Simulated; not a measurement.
LiRh:

```
Rh Li
1.0
     2.65230    0.00000    0.00000
    -1.32615    2.29696    0.00000
     0.00000    0.00000    4.32660
Rh Li
1 1
Direct
  0.66667 0.33333 0.00000
  0.00000 0.00000 0.50000
```

The cell comes from a database or a generator and needn't be the stable form of this composition.

| Item | Value |
| --- | --- |
| Program | unnamed code |
| Task | relaxation of cell and atoms |
| Functional | RPBE |
| Potentials or basis | all-electron LAPW, scalar-relativistic |
| Basis error allowed | 0.001 eV/atom |
| k mesh | 11 × 11 × 6 |
| Occupations | fermi-dirac, width 0.05 eV |
| Spin | no spin polarisation |

At the start: volume 13.18 Å³/atom.

Where does the relaxation end?

Over 5 steps the energy falls by 8.7 meV/atom and the volume is 13.78 Å³/atom (+4.5 %); space group P-6m2 (No. 187, to 0.05 Å).

Step by step:
| step | energy change (eV) | largest force (eV/Å) | volume (Å³) |
| --- | --- | --- | --- |
| 1 | 0.0000 | 0.0000 | 26.36 |
| 2 | -0.0158 | 0.0000 | 27.81 |
| 3 | -0.0173 | 0.0000 | 27.57 |
| 4 | -0.0173 | 0.0000 | 27.55 |
| 5 | -0.0173 | 0.0000 | 27.55 |

Final structure:
```yaml
crystal:
  lattice:
    - [2.68734, 0.00000, 0.00000]
    - [-1.34367, 2.32730, 0.00000]
    - [0.00000, 0.00000, 4.40514]
  atoms:
    - { symbol: Rh, position: [0.66667, 0.33333, 0.00000] }
    - { symbol: Li, position: [0.00000, 0.00000, 0.50000] }
```

Time and hardware: the RPBE cell relaxation behind this (2 atoms in its input) needed 2.2 min (wall time) on one thread of Intel Xeon at 2.5 GHz (Skylake/Cascade Lake), with a peak memory of 0.36 GiB. The command was `dft run input.yaml --threads 1 --pin off --max-ram 3072MiB --backend cpu --events-out ev --progress --plain --runs-dir out`. The host was shared, and the program was a development build.
